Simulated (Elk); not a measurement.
Wanted: the native input for an Elk 11.2.3 (patched build) run.

```yaml
Task: band structure
Functional: LDA
Potentials_or_basis: APW+lo
rgkmax: 8
k_mesh: 11 × 11 × 6
Occupations: fermi-dirac, width 0.05 eV
Spin: no spin polarisation
Band_path: G-M-K-G-A-L-H-A
tasks: "[0, 21]"
Muffin-tin_radii: Ir 2.41, Ru 2.24 bohr
gmaxvr: 14
lmaxapw: 10
lmaxo: 10
nrmtscf: 1.5
nempty: 8
epspot: 1e-06
epsengy: 1e-05
maxscl: 120
tforce: yes
```

The system is IrRu.

```
Ir Ru
1.0
     2.72491    0.00000    0.00000
    -1.36246    2.35984    0.00000
     0.00000    0.00000    4.33070
Ir Ru
1 1
Cartesian
  0.0000 0.0000 2.1653
  1.3625 0.7866 0.0000
```

The cell comes from a database or a generator and needn't be the stable form of this composition.

The input as run:

elk.in

```
tasks
  0
  21

xctype
  3

rgkmax
  8.0

gmaxvr
  14.0

lmaxapw
  10

lmaxo
  10

nrmtscf
  1.5

nempty
  8

epspot
  1e-06

epsengy
  1e-05

maxscl
  120

stype
  3

swidth
  0.001837466

tforce
  .true.

plot1d
  8 80
  0.0 0.0 0.0
  0.5 0.0 0.0
  0.3333333333 0.3333333333 0.0
  0.0 0.0 0.0
  0.0 0.0 0.5
  0.5 0.0 0.5
  0.3333333333 0.3333333333 0.5
  0.0 0.0 0.5

sppath
  './'

avec
  5.14933566272 0.00000000000 0.00000000000
  -2.57466783136 4.45945549653 0.00000000000
  0.00000000000 0.00000000000 8.18383247686

atoms
  2
  'Ir.in'
  1
  0.0000000000 0.0000000000 0.5000000000   0.000 0.000 0.000
  'Ru.in'
  1
  0.6666666667 0.3333333333 0.0000000000   0.000 0.000 0.000

ngridk
  11 11 6
```

Ir.in

```
 'Ir'                                       : spsymb
 'iridium'                                  : spname
  -77.0000                                  : spzn
   350390.1562                              : spmass
  0.227921E-06    2.4100    45.0507    700    : rminsp, rmt, rmaxsp, nrmt
  22                                        : nstsp
   1   0   1   2.00000  T                   : nsp, lsp, ksp, occsp, spcore
   2   0   1   2.00000  T
   2   1   1   2.00000  T
   2   1   2   4.00000  T
   3   0   1   2.00000  T
   3   1   1   2.00000  T
   3   1   2   4.00000  T
   3   2   2   4.00000  T
   3   2   3   6.00000  T
   4   0   1   2.00000  T
   4   1   1   2.00000  T
   4   1   2   4.00000  T
   4   2   2   4.00000  T
   4   2   3   6.00000  T
   4   3   3   6.00000  F
   4   3   4   8.00000  F
   5   0   1   2.00000  T
   5   1   1   2.00000  F
   5   1   2   4.00000  F
   5   2   2   4.00000  F
   5   2   3   3.00000  F
   6   0   1   2.00000  F
   1                                        : apword
    0.1500   0  F                           : apwe0, apwdm, apwve
   0                                        : nlx
   7                                        : nlorb
   0   2                                    : lorbl, lorbord
    0.1500   0  F                           : lorbe0, lorbdm, lorbve
    0.1500   1  F
   1   2                                    : lorbl, lorbord
    0.1500   0  F                           : lorbe0, lorbdm, lorbve
    0.1500   1  F
   2   2                                    : lorbl, lorbord
    0.1500   0  F                           : lorbe0, lorbdm, lorbve
    0.1500   1  F
   3   2                                    : lorbl, lorbord
    0.1500   0  F                           : lorbe0, lorbdm, lorbve
    0.1500   1  F
   3   2                                    : lorbl, lorbord
    0.1500   0  F                           : lorbe0, lorbdm, lorbve
   -2.2294   0  T
   1   2                                    : lorbl, lorbord
    0.1500   0  F                           : lorbe0, lorbdm, lorbve
   -1.8716   0  T
   2   2                                    : lorbl, lorbord
    0.1500   0  F                           : lorbe0, lorbdm, lorbve
   -0.2478   0  T
```

Ru.in

```
 'Ru'                                       : spsymb
 'ruthenium'                                : spname
  -44.0000                                  : spzn
   184239.3393                              : spmass
  0.301511E-06    2.2400    45.0592    600    : rminsp, rmt, rmaxsp, nrmt
  15                                        : nstsp
   1   0   1   2.00000  T                   : nsp, lsp, ksp, occsp, spcore
   2   0   1   2.00000  T
   2   1   1   2.00000  T
   2   1   2   4.00000  T
   3   0   1   2.00000  T
   3   1   1   2.00000  T
   3   1   2   4.00000  T
   3   2   2   4.00000  T
   3   2   3   6.00000  T
   4   0   1   2.00000  F
   4   1   1   2.00000  F
   4   1   2   4.00000  F
   4   2   2   4.00000  F
   4   2   3   3.00000  F
   5   0   1   1.00000  F
   1                                        : apword
    0.1500   0  F                           : apwe0, apwdm, apwve
   0                                        : nlx
   6                                        : nlorb
   0   2                                    : lorbl, lorbord
    0.1500   0  F                           : lorbe0, lorbdm, lorbve
    0.1500   1  F
   1   2                                    : lorbl, lorbord
    0.1500   0  F                           : lorbe0, lorbdm, lorbve
    0.1500   1  F
   2   2                                    : lorbl, lorbord
    0.1500   0  F                           : lorbe0, lorbdm, lorbve
    0.1500   1  F
   0   2                                    : lorbl, lorbord
    0.1500   0  F                           : lorbe0, lorbdm, lorbve
   -2.8048   0  T
   1   2                                    : lorbl, lorbord
    0.1500   0  F                           : lorbe0, lorbdm, lorbve
   -1.6670   0  T
   2   2                                    : lorbl, lorbord
    0.1500   0  F                           : lorbe0, lorbdm, lorbve
   -0.1922   0  T
```

Potentials or basis: APW+lo.

Command:

```bash
$ OMP_NUM_THREADS=2 elk
```

Results of the run:

```yaml
Band_gap_along_the_path: none (metal or under the smearing width)
Density_of_states_at_the_Fermi_level: 1.32 states/eV per cell
```

Caveat: spin-orbit coupling is left out, which moves the levels of the heavy elements; some core charge leaks from the spheres.

Wall time 2.3 min on 2 threads of Arm Neoverse V1, on a shared host, peak memory 0.14 GiB.
